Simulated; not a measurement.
# The selenium atom (triplet): from Hartree-Fock to the top rungs, 6-31G

How much of the correlation energy of the selenium atom (triplet) does each wave-function method recover here?

Program: an electronic-structure code, Gaussian basis. Level of theory: 6-31G, core rule «outside noble gas», up to 14 orbitals frozen. These are calculated values, not measurements.

To be run: UHF; CCSD(T) on ROHF; CCSD(T) on UHF; BCCD(T) on ROHF; CISD; CCSDT(Q) on ROHF; CCSDT(Q) on UHF; CISDTQ; CCSDTQ on ROHF; CCSDTQ on UHF; CASSCF and MRCISD+Q, 6 electrons in 4 orbitals; CASSCF and MRCISD+Q(relaxed), 6 electrons in 4 orbitals; CASSCF and NEVPT4(SD), 6 electrons in 4 orbitals; CASSCF and NEVPT2, 6 electrons in 4 orbitals.

### 1 The atom

A free atom, in its lowest state of this spin that the program finds. No spin-orbit coupling is included. The filled d shell of Se may be among the frozen orbitals whatever the setting's name suggests; the logs give the count.

1 atom, charge 0, spin multiplicity 3.

In the tables R marks a restricted open-shell determinant and U an unrestricted one; 'valence' is the active space of 6 electrons in 4 orbitals; energies count from the table's Hartree-Fock row.

### 2 UHF

in.yaml reads:

```yaml
crystal:
  periodic: [false, false, false]
  atoms:
    - {symbol: Se, position_ang: [0.000000, 0.000000, 0.000000]}
basis:
  gaussian: {orbitals: 6-31G}
magnetization: {spin_polarized: true, initial_magnetization: 2}
hamiltonian: {xc: hf}
output: {orbitals: {seedname: orbitals}}
```

On the command line:

```
$ dft run in.yaml --threads 1 --pin off --events-out ev --progress --plain --max-ram 2393MiB
```

What it wrote:

```text
Functional definition: HF
  name "HF"
  cite "Fock, Z. Phys. 61, 126 (1930) doi:10.1007/BF01340294"
  parent pbe
  exchange = exact_x
  correlation = 0
195 factors; integrals over basis functions are off by at most 1.8e-4 eV
mean field evaluation 1: about -65293.0593 eV, gradient 3.2e0 eV
mean field evaluation 2: about -65293.0595 eV, gradient 3.2e0 eV
mean field evaluation 4: about -65293.1437 eV, gradient 3.6e-1 eV
mean field evaluation 8: about -65293.1454 eV, gradient 7.1e-6 eV
mean field evaluation 16: about -65293.1344 eV, gradient 9.2e-1 eV
mean field -65293.14541637 eV, -2399.4788367682 hartree, gradient 1.2e-5 eV, S^2 2.001263; 0 other end points of the search recorded, 0 dependent functions left out
reference -65293.14541637 eV, -2399.4788367682 hartree; 18, 16 occupied and 11, 13 virtual orbitals, 195 factors
Total energy: -65293.14541637 eV, -2399.4788367682 hartree
```

It took 0.21 s on 1 thread of Arm Neoverse V2, shared host.

From the report: ⟨S²⟩ of the determinant 2.001 (pure triplet: 2.00).

### 3 CCSD(T) on ROHF

in.yaml reads:

```yaml
crystal:
  periodic: [false, false, false]
  atoms:
    - {symbol: Se, position_ang: [0.000000, 0.000000, 0.000000]}
basis:
  gaussian: {orbitals: 6-31G}
magnetization: {spin_polarized: false, initial_magnetization: 2}
correlation: {method: ccsd_t, electrons: outside_noble_gas}
```

Launched as before.

What it wrote:

```text
Functional definition: HF
  name "HF"
  cite "Fock, Z. Phys. 61, 126 (1930) doi:10.1007/BF01340294"
  parent pbe
  exchange = exact_x
  correlation = 0
195 factors; integrals over basis functions are off by at most 1.8e-4 eV
mean field evaluation 1: about -65292.9987 eV, gradient 3.8e0 eV
mean field evaluation 2: about -65292.9987 eV, gradient 3.8e0 eV
mean field evaluation 4: about -65293.1284 eV, gradient 4.9e-1 eV
mean field evaluation 8: about -65293.1288 eV, gradient 2.0e-6 eV
mean field evaluation 16: about -65293.1288 eV, gradient 7.3e-2 eV
mean field evaluation 32: about -65293.1288 eV, gradient 4.0e-5 eV
mean field evaluation 64: about -65293.1288 eV, gradient 8.7e-3 eV
mean field -65293.12879795 eV, -2399.4782260524 hartree, gradient 1.9e-6 eV, S^2 2.000000; 4 other end points of the search recorded, 0 dependent functions left out
14 core orbitals not correlated: weight in the atoms' cores, before any rotation towards them, 1.000 or more for the frozen orbitals, at most 0.000 for the correlated occupied ones
reference -65293.12879795 eV, -2399.4782260524 hartree; 4, 2 occupied and 11, 13 virtual orbitals, 195 factors
second order -0.54263145 eV of doubles, -0.01161179 eV of singles
cycle   1  -0.65479437 eV  change   -1.0e-1 eV  update   2.3e-2
cycle   2  -0.68979870 eV  change   -3.5e-2 eV  update   8.1e-3
cycle   3  -0.68968417 eV  change    1.1e-4 eV  update   1.7e-3
cycle   4  -0.69014481 eV  change   -4.6e-4 eV  update   7.1e-4
cycle   5  -0.69014032 eV  change    4.5e-6 eV  update   1.1e-4
cycle   6  -0.69015019 eV  change   -9.9e-6 eV  update   1.3e-5
cycle   7  -0.69014811 eV  change    2.1e-6 eV  update   2.9e-6
perturbative correction -0.00640392 eV, -0.0002353397 hartree
Total energy: -65293.82534997 eV, -2399.5038238672 hartree
```

Run time: 0.51 s. Hardware: 1 thread of Arm Neoverse V2, shared host.

From the report: correlation -0.6966 eV; T1 0.008; largest double amplitude 0.05.

### 4 CCSD(T) on UHF

in.yaml reads:

```yaml
crystal:
  periodic: [false, false, false]
  atoms:
    - {symbol: Se, position_ang: [0.000000, 0.000000, 0.000000]}
basis:
  gaussian: {orbitals: 6-31G}
magnetization: {spin_polarized: true, initial_magnetization: 2}
correlation: {method: ccsd_t, electrons: outside_noble_gas}
```

The command is unchanged.

What it wrote:

```text
Functional definition: HF
  name "HF"
  cite "Fock, Z. Phys. 61, 126 (1930) doi:10.1007/BF01340294"
  parent pbe
  exchange = exact_x
  correlation = 0
195 factors; integrals over basis functions are off by at most 1.8e-4 eV
mean field evaluation 1: about -65293.0593 eV, gradient 3.2e0 eV
mean field evaluation 2: about -65293.0595 eV, gradient 3.2e0 eV
mean field evaluation 4: about -65293.1437 eV, gradient 3.6e-1 eV
mean field evaluation 8: about -65293.1454 eV, gradient 7.4e-7 eV
mean field evaluation 16: about -65293.1446 eV, gradient 3.2e-1 eV
mean field evaluation 32: about -65293.1454 eV, gradient 1.3e-6 eV
mean field -65293.14541637 eV, -2399.4788367682 hartree, gradient 8.5e-6 eV, S^2 2.001263; 3 other end points of the search recorded, 0 dependent functions left out
14 core orbitals not correlated: weight in the atoms' cores, before any rotation towards them, 1.000 or more for the frozen orbitals, at most 0.000 for the correlated occupied ones
reference -65293.14541637 eV, -2399.4788367682 hartree; 4, 2 occupied and 11, 13 virtual orbitals, 195 factors
second order -0.54214368 eV of doubles, -0.00000000 eV of singles
cycle   1  -0.64024638 eV  change   -9.8e-2 eV  update   2.2e-2
cycle   2  -0.67403749 eV  change   -3.4e-2 eV  update   7.8e-3
cycle   3  -0.67412432 eV  change   -8.7e-5 eV  update   1.8e-3
cycle   4  -0.67467710 eV  change   -5.5e-4 eV  update   7.6e-4
cycle   5  -0.67465685 eV  change    2.0e-5 eV  update   9.9e-5
cycle   6  -0.67466297 eV  change   -6.1e-6 eV  update   1.1e-5
cycle   7  -0.67466086 eV  change    2.1e-6 eV  update   2.0e-6
perturbative correction -0.00635364 eV, -0.0002334919 hartree
Total energy: -65293.82643087 eV, -2399.5038635893 hartree
```

It took 0.45 s on 1 thread of Arm Neoverse V2, shared host.

From the report: ⟨S²⟩ of the determinant 2.001 (pure triplet: 2.00); correlation -0.6810 eV; T1 0.004; largest double amplitude 0.05.

### 5 BCCD(T) on ROHF

in.yaml reads:

```yaml
crystal:
  periodic: [false, false, false]
  atoms:
    - {symbol: Se, position_ang: [0.000000, 0.000000, 0.000000]}
basis:
  gaussian: {orbitals: 6-31G}
magnetization: {spin_polarized: false, initial_magnetization: 2}
correlation: {method: bccd_t, electrons: outside_noble_gas}
```

Launched as before.

What it wrote:

```text
Functional definition: HF
  name "HF"
  cite "Fock, Z. Phys. 61, 126 (1930) doi:10.1007/BF01340294"
  parent pbe
  exchange = exact_x
  correlation = 0
195 factors; integrals over basis functions are off by at most 1.8e-4 eV
mean field evaluation 1: about -65292.9987 eV, gradient 3.8e0 eV
mean field evaluation 2: about -65292.9987 eV, gradient 3.8e0 eV
mean field evaluation 4: about -65293.1284 eV, gradient 4.9e-1 eV
mean field evaluation 8: about -65293.1288 eV, gradient 2.0e-6 eV
mean field evaluation 16: about -65293.1288 eV, gradient 7.3e-2 eV
mean field evaluation 32: about -65293.1288 eV, gradient 4.0e-5 eV
mean field evaluation 64: about -65293.1288 eV, gradient 8.7e-3 eV
mean field -65293.12879795 eV, -2399.4782260524 hartree, gradient 1.9e-6 eV, S^2 2.000000; 4 other end points of the search recorded, 0 dependent functions left out
14 core orbitals not correlated: weight in the atoms' cores, before any rotation towards them, 1.000 or more for the frozen orbitals, at most 0.000 for the correlated occupied ones
reference -65293.12879795 eV, -2399.4782260524 hartree; 4, 2 occupied and 11, 13 virtual orbitals, 195 factors
second order -0.54263145 eV of doubles, -0.01161179 eV of singles
cycle   1  -0.65654953 eV  change   -1.0e-1 eV  update   2.3e-2
cycle   2  -0.68920979 eV  change   -3.3e-2 eV  update   7.8e-3
cycle   3  -0.68888896 eV  change    3.2e-4 eV  update   1.7e-3
cycle   4  -0.68947124 eV  change   -5.8e-4 eV  update   6.4e-4
cycle   5  -0.68944030 eV  change    3.1e-5 eV  update   1.4e-4
cycle   6  -0.68946587 eV  change   -2.6e-5 eV  update   1.9e-5
cycle   7  -0.68946903 eV  change   -3.2e-6 eV  update   6.7e-6
perturbative correction -0.00691924 eV, -0.0002542776 hartree
Total energy: -65293.82518622 eV, -2399.5038178493 hartree
```

Wall time 0.6 s (1 thread of Arm Neoverse V2, shared host).

From the report: correlation -0.6964 eV; largest double amplitude 0.05.

### 6 CISD

in.yaml, as its differences from that of step 5:

```diff
@@ -7,2 +7,2 @@
 magnetization: {spin_polarized: false, initial_magnetization: 2}
-correlation: {method: bccd_t, electrons: outside_noble_gas}
+correlation: {active_space: {ras: {orbitals: [2, 2, 11], electrons: 6, max_holes: 2, max_particles: 2}, fixed_orbitals: true}}
```

The command is unchanged.

What it wrote:

```text
Functional definition: HF
  name "HF"
  cite "Fock, Z. Phys. 61, 126 (1930) doi:10.1007/BF01340294"
  parent pbe
  exchange = exact_x
  correlation = 0
195 factors; integrals over basis functions are off by at most 1.8e-4 eV
mean field evaluation 1: about -65292.9987 eV, gradient 3.8e0 eV
mean field evaluation 2: about -65292.9987 eV, gradient 3.8e0 eV
mean field evaluation 4: about -65293.1284 eV, gradient 4.9e-1 eV
mean field evaluation 8: about -65293.1288 eV, gradient 2.0e-6 eV
mean field evaluation 16: about -65293.1288 eV, gradient 4.0e-5 eV
mean field evaluation 32: about -65293.1288 eV, gradient 1.1e-1 eV
mean field -65293.12879795 eV, -2399.4782260524 hartree, gradient 1.9e-6 eV, S^2 2.000000; 4 other end points of the search recorded, 0 dependent functions left out
reference -65293.12879795 eV, -2399.4782260524 hartree; 18, 16 occupied and 11, 13 virtual orbitals, 195 factors
state -65293.81453784 eV, -2399.5034265285 hartree
Total energy: -65293.81453784 eV, -2399.5034265285 hartree
```

It took 0.45 s on 1 thread of Arm Neoverse V2, shared host.

From the report: 644 determinants.

### 7 CCSDT(Q) on ROHF

in.yaml reads:

```yaml
crystal:
  periodic: [false, false, false]
  atoms:
    - {symbol: Se, position_ang: [0.000000, 0.000000, 0.000000]}
basis:
  gaussian: {orbitals: 6-31G}
magnetization: {spin_polarized: false, initial_magnetization: 2}
correlation: {method: ccsdt_q, electrons: outside_noble_gas}
```

Launched as before.

What it wrote:

```text
Functional definition: HF
  name "HF"
  cite "Fock, Z. Phys. 61, 126 (1930) doi:10.1007/BF01340294"
  parent pbe
  exchange = exact_x
  correlation = 0
245 factors; integrals over basis functions are off by at most 4.7e-8 eV
mean field evaluation 1: about -65292.9988 eV, gradient 3.8e0 eV
mean field evaluation 2: about -65292.9988 eV, gradient 3.8e0 eV
mean field evaluation 4: about -65293.1281 eV, gradient 4.9e-1 eV
mean field evaluation 8: about -65293.1288 eV, gradient 2.2e-5 eV
mean field evaluation 16: about -65293.1244 eV, gradient 1.8e0 eV
mean field evaluation 32: about -65293.1288 eV, gradient 1.5e-5 eV
mean field evaluation 64: about -65293.0679 eV, gradient 3.6e0 eV
mean field evaluation 96: about -65293.1284 eV, gradient 4.9e-1 eV
mean field -65293.12880024 eV, -2399.4782261366 hartree, gradient 2.3e-6 eV, S^2 2.000000; 4 other end points of the search recorded, 0 dependent functions left out
mean field evaluation 128: about -65293.1454 eV, gradient 1.5e-3 eV
14 core orbitals not correlated: weight in the atoms' cores, before any rotation towards them, 1.000 or more for the frozen orbitals, at most 0.000 for the correlated occupied ones
reference -65293.12880024 eV, -2399.4782261366 hartree; 4, 2 occupied and 11, 13 virtual orbitals, 245 factors
second order -0.54267770 eV of doubles, -0.01161260 eV of singles
cycle   1  -0.65483822 eV  change   -1.0e-1 eV  update   2.4e-2
cycle   2  -0.69744882 eV  change   -4.3e-2 eV  update   8.7e-3
cycle   3  -0.69779053 eV  change   -3.4e-4 eV  update   1.7e-3
cycle   4  -0.69818240 eV  change   -3.9e-4 eV  update   6.6e-4
cycle   5  -0.69819597 eV  change   -1.4e-5 eV  update   1.6e-4
cycle   6  -0.69819766 eV  change   -1.7e-6 eV  update   2.1e-5
cycle   7  -0.69819797 eV  change   -3.1e-7 eV  update   4.2e-6
cycle   8  -0.69819921 eV  change   -1.2e-6 eV  update   6.2e-7
cycle   9  -0.69819900 eV  change    2.2e-7 eV  update   1.2e-7
perturbative correction 0.00022290 eV, 0.0000081915 hartree
Total energy: -65293.82677633 eV, -2399.5038762849 hartree
```

It took 1.7 s on 1 thread of Arm Neoverse V2, shared host.

From the report: correlation -0.6980 eV; T1 0.008; largest double amplitude 0.05.

### 8 CCSDT(Q) on UHF

in.yaml reads:

```yaml
crystal:
  periodic: [false, false, false]
  atoms:
    - {symbol: Se, position_ang: [0.000000, 0.000000, 0.000000]}
basis:
  gaussian: {orbitals: 6-31G}
magnetization: {spin_polarized: true, initial_magnetization: 2}
correlation: {method: ccsdt_q, electrons: outside_noble_gas}
```

The command is unchanged.

What it wrote:

```text
Functional definition: HF
  name "HF"
  cite "Fock, Z. Phys. 61, 126 (1930) doi:10.1007/BF01340294"
  parent pbe
  exchange = exact_x
  correlation = 0
245 factors; integrals over basis functions are off by at most 4.7e-8 eV
mean field evaluation 1: about -65293.0569 eV, gradient 3.2e0 eV
mean field evaluation 2: about -65293.0597 eV, gradient 3.2e0 eV
mean field evaluation 4: about -65293.1436 eV, gradient 3.6e-1 eV
mean field evaluation 8: about -65293.1454 eV, gradient 2.2e-3 eV
mean field evaluation 16: about -65293.1439 eV, gradient 3.4e-1 eV
mean field evaluation 32: about -65293.1446 eV, gradient 3.2e-1 eV
mean field evaluation 64: about -65293.1335 eV, gradient 1.0e0 eV
mean field evaluation 96: about -65293.1437 eV, gradient 3.6e-1 eV
mean field -65293.14542047 eV, -2399.4788369186 hartree, gradient 7.6e-7 eV, S^2 2.001264; 4 other end points of the search recorded, 0 dependent functions left out
14 core orbitals not correlated: weight in the atoms' cores, before any rotation towards them, 1.000 or more for the frozen orbitals, at most 0.000 for the correlated occupied ones
reference -65293.14542047 eV, -2399.4788369186 hartree; 4, 2 occupied and 11, 13 virtual orbitals, 245 factors
second order -0.54218882 eV of doubles, -0.00000000 eV of singles
cycle   1  -0.64028795 eV  change   -9.8e-2 eV  update   2.3e-2
cycle   2  -0.68158839 eV  change   -4.1e-2 eV  update   8.5e-3
cycle   3  -0.68223729 eV  change   -6.5e-4 eV  update   1.8e-3
cycle   4  -0.68267783 eV  change   -4.4e-4 eV  update   6.8e-4
cycle   5  -0.68265693 eV  change    2.1e-5 eV  update   1.4e-4
cycle   6  -0.68265185 eV  change    5.1e-6 eV  update   1.8e-5
cycle   7  -0.68265148 eV  change    3.7e-7 eV  update   3.2e-6
cycle   8  -0.68265253 eV  change   -1.1e-6 eV  update   5.8e-7
cycle   9  -0.68265233 eV  change    2.0e-7 eV  update   1.3e-7
perturbative correction 0.00021462 eV, 0.0000078871 hartree
Total energy: -65293.82785817 eV, -2399.5039160418 hartree
```

Run time: 1.6 s. Hardware: 1 thread of Arm Neoverse V2, shared host.

From the report: ⟨S²⟩ of the determinant 2.001 (pure triplet: 2.00); correlation -0.6824 eV; T1 0.004; largest double amplitude 0.05.

### 9 CISDTQ

in.yaml reads:

```yaml
crystal:
  periodic: [false, false, false]
  atoms:
    - {symbol: Se, position_ang: [0.000000, 0.000000, 0.000000]}
basis:
  gaussian: {orbitals: 6-31G}
magnetization: {spin_polarized: false, initial_magnetization: 2}
correlation: {active_space: {ras: {orbitals: [2, 2, 11], electrons: 6, max_holes: 4, max_particles: 4}, fixed_orbitals: true}}
```

The command is unchanged.

What it wrote:

```text
Functional definition: HF
  name "HF"
  cite "Fock, Z. Phys. 61, 126 (1930) doi:10.1007/BF01340294"
  parent pbe
  exchange = exact_x
  correlation = 0
195 factors; integrals over basis functions are off by at most 1.8e-4 eV
mean field evaluation 1: about -65292.9987 eV, gradient 3.8e0 eV
mean field evaluation 2: about -65292.9987 eV, gradient 3.8e0 eV
mean field evaluation 4: about -65293.1284 eV, gradient 4.9e-1 eV
mean field evaluation 8: about -65293.1288 eV, gradient 2.0e-6 eV
mean field evaluation 16: about -65293.1288 eV, gradient 4.0e-5 eV
mean field evaluation 32: about -65293.1288 eV, gradient 1.1e-1 eV
mean field -65293.12879795 eV, -2399.4782260524 hartree, gradient 1.9e-6 eV, S^2 2.000000; 4 other end points of the search recorded, 0 dependent functions left out
reference -65293.12879795 eV, -2399.4782260524 hartree; 18, 16 occupied and 11, 13 virtual orbitals, 195 factors
state -65293.82653438 eV, -2399.5038673934 hartree
Total energy: -65293.82653438 eV, -2399.5038673934 hartree
```

Run time: 1.2 s. Hardware: 1 thread of Arm Neoverse V2, shared host.

From the report: 13,374 determinants.

### 10 CCSDTQ on ROHF

in.yaml reads:

```yaml
crystal:
  periodic: [false, false, false]
  atoms:
    - {symbol: Se, position_ang: [0.000000, 0.000000, 0.000000]}
basis:
  gaussian: {orbitals: 6-31G}
magnetization: {spin_polarized: false, initial_magnetization: 2}
correlation: {method: ccsdtq, electrons: outside_noble_gas}
```

Launched as before.

What it wrote:

```text
Functional definition: HF
  name "HF"
  cite "Fock, Z. Phys. 61, 126 (1930) doi:10.1007/BF01340294"
  parent pbe
  exchange = exact_x
  correlation = 0
245 factors; integrals over basis functions are off by at most 4.7e-8 eV
mean field evaluation 1: about -65292.9988 eV, gradient 3.8e0 eV
mean field evaluation 2: about -65292.9988 eV, gradient 3.8e0 eV
mean field evaluation 4: about -65293.1281 eV, gradient 4.9e-1 eV
mean field evaluation 8: about -65293.1288 eV, gradient 2.2e-5 eV
mean field evaluation 16: about -65293.1244 eV, gradient 1.8e0 eV
mean field evaluation 32: about -65293.1288 eV, gradient 1.5e-5 eV
mean field evaluation 64: about -65293.0679 eV, gradient 3.6e0 eV
mean field evaluation 96: about -65293.1284 eV, gradient 4.9e-1 eV
mean field -65293.12880024 eV, -2399.4782261366 hartree, gradient 2.3e-6 eV, S^2 2.000000; 4 other end points of the search recorded, 0 dependent functions left out
mean field evaluation 128: about -65293.1454 eV, gradient 1.5e-3 eV
14 core orbitals not correlated: weight in the atoms' cores, before any rotation towards them, 1.000 or more for the frozen orbitals, at most 0.000 for the correlated occupied ones
reference -65293.12880024 eV, -2399.4782261366 hartree; 4, 2 occupied and 11, 13 virtual orbitals, 245 factors
second order -0.54267770 eV of doubles, -0.01161260 eV of singles
cycle   1  -0.65483822 eV  change   -1.0e-1 eV  update   2.4e-2
cycle   2  -0.69763053 eV  change   -4.3e-2 eV  update   8.7e-3
cycle   3  -0.69727424 eV  change    3.6e-4 eV  update   1.7e-3
cycle   4  -0.69792579 eV  change   -6.5e-4 eV  update   6.6e-4
cycle   5  -0.69788011 eV  change    4.6e-5 eV  update   1.5e-4
cycle   6  -0.69790116 eV  change   -2.1e-5 eV  update   1.7e-5
cycle   7  -0.69789623 eV  change    4.9e-6 eV  update   5.7e-6
cycle   8  -0.69789888 eV  change   -2.6e-6 eV  update   8.0e-7
cycle   9  -0.69789877 eV  change    1.1e-7 eV  update   2.1e-7
Total energy: -65293.82669901 eV, -2399.5038734435 hartree
```

Run time: 5.5 s. Hardware: 1 thread of Arm Neoverse V2, shared host.

From the report: correlation -0.6979 eV; T1 0.008; largest double amplitude 0.05.

### 11 CCSDTQ on UHF

in.yaml reads:

```yaml
crystal:
  periodic: [false, false, false]
  atoms:
    - {symbol: Se, position_ang: [0.000000, 0.000000, 0.000000]}
basis:
  gaussian: {orbitals: 6-31G}
magnetization: {spin_polarized: true, initial_magnetization: 2}
correlation: {method: ccsdtq, electrons: outside_noble_gas}
```

The command is unchanged.

What it wrote:

```text
Functional definition: HF
  name "HF"
  cite "Fock, Z. Phys. 61, 126 (1930) doi:10.1007/BF01340294"
  parent pbe
  exchange = exact_x
  correlation = 0
245 factors; integrals over basis functions are off by at most 4.7e-8 eV
mean field evaluation 1: about -65293.0569 eV, gradient 3.2e0 eV
mean field evaluation 2: about -65293.0597 eV, gradient 3.2e0 eV
mean field evaluation 4: about -65293.1436 eV, gradient 3.6e-1 eV
mean field evaluation 8: about -65293.1454 eV, gradient 2.2e-3 eV
mean field evaluation 16: about -65293.1439 eV, gradient 3.4e-1 eV
mean field evaluation 32: about -65293.1446 eV, gradient 3.2e-1 eV
mean field evaluation 64: about -65293.1335 eV, gradient 1.0e0 eV
mean field evaluation 96: about -65293.1437 eV, gradient 3.6e-1 eV
mean field -65293.14542047 eV, -2399.4788369186 hartree, gradient 7.6e-7 eV, S^2 2.001264; 4 other end points of the search recorded, 0 dependent functions left out
14 core orbitals not correlated: weight in the atoms' cores, before any rotation towards them, 1.000 or more for the frozen orbitals, at most 0.000 for the correlated occupied ones
reference -65293.14542047 eV, -2399.4788369186 hartree; 4, 2 occupied and 11, 13 virtual orbitals, 245 factors
second order -0.54218882 eV of doubles, -0.00000000 eV of singles
cycle   1  -0.64028795 eV  change   -9.8e-2 eV  update   2.3e-2
cycle   2  -0.68177003 eV  change   -4.1e-2 eV  update   8.5e-3
cycle   3  -0.68168278 eV  change    8.7e-5 eV  update   1.8e-3
cycle   4  -0.68242303 eV  change   -7.4e-4 eV  update   6.9e-4
cycle   5  -0.68234070 eV  change    8.2e-5 eV  update   1.4e-4
cycle   6  -0.68235636 eV  change   -1.6e-5 eV  update   1.4e-5
cycle   7  -0.68235212 eV  change    4.2e-6 eV  update   4.6e-6
cycle   8  -0.68235385 eV  change   -1.7e-6 eV  update   9.4e-7
cycle   9  -0.68235379 eV  change    6.5e-8 eV  update   2.1e-7
Total energy: -65293.82777425 eV, -2399.5039129578 hartree
```

Wall time 5.5 s (1 thread of Arm Neoverse V2, shared host).

From the report: ⟨S²⟩ of the determinant 2.001 (pure triplet: 2.00); correlation -0.6824 eV; T1 0.004; largest double amplitude 0.05.

(Part 1 of 2 ends here.)
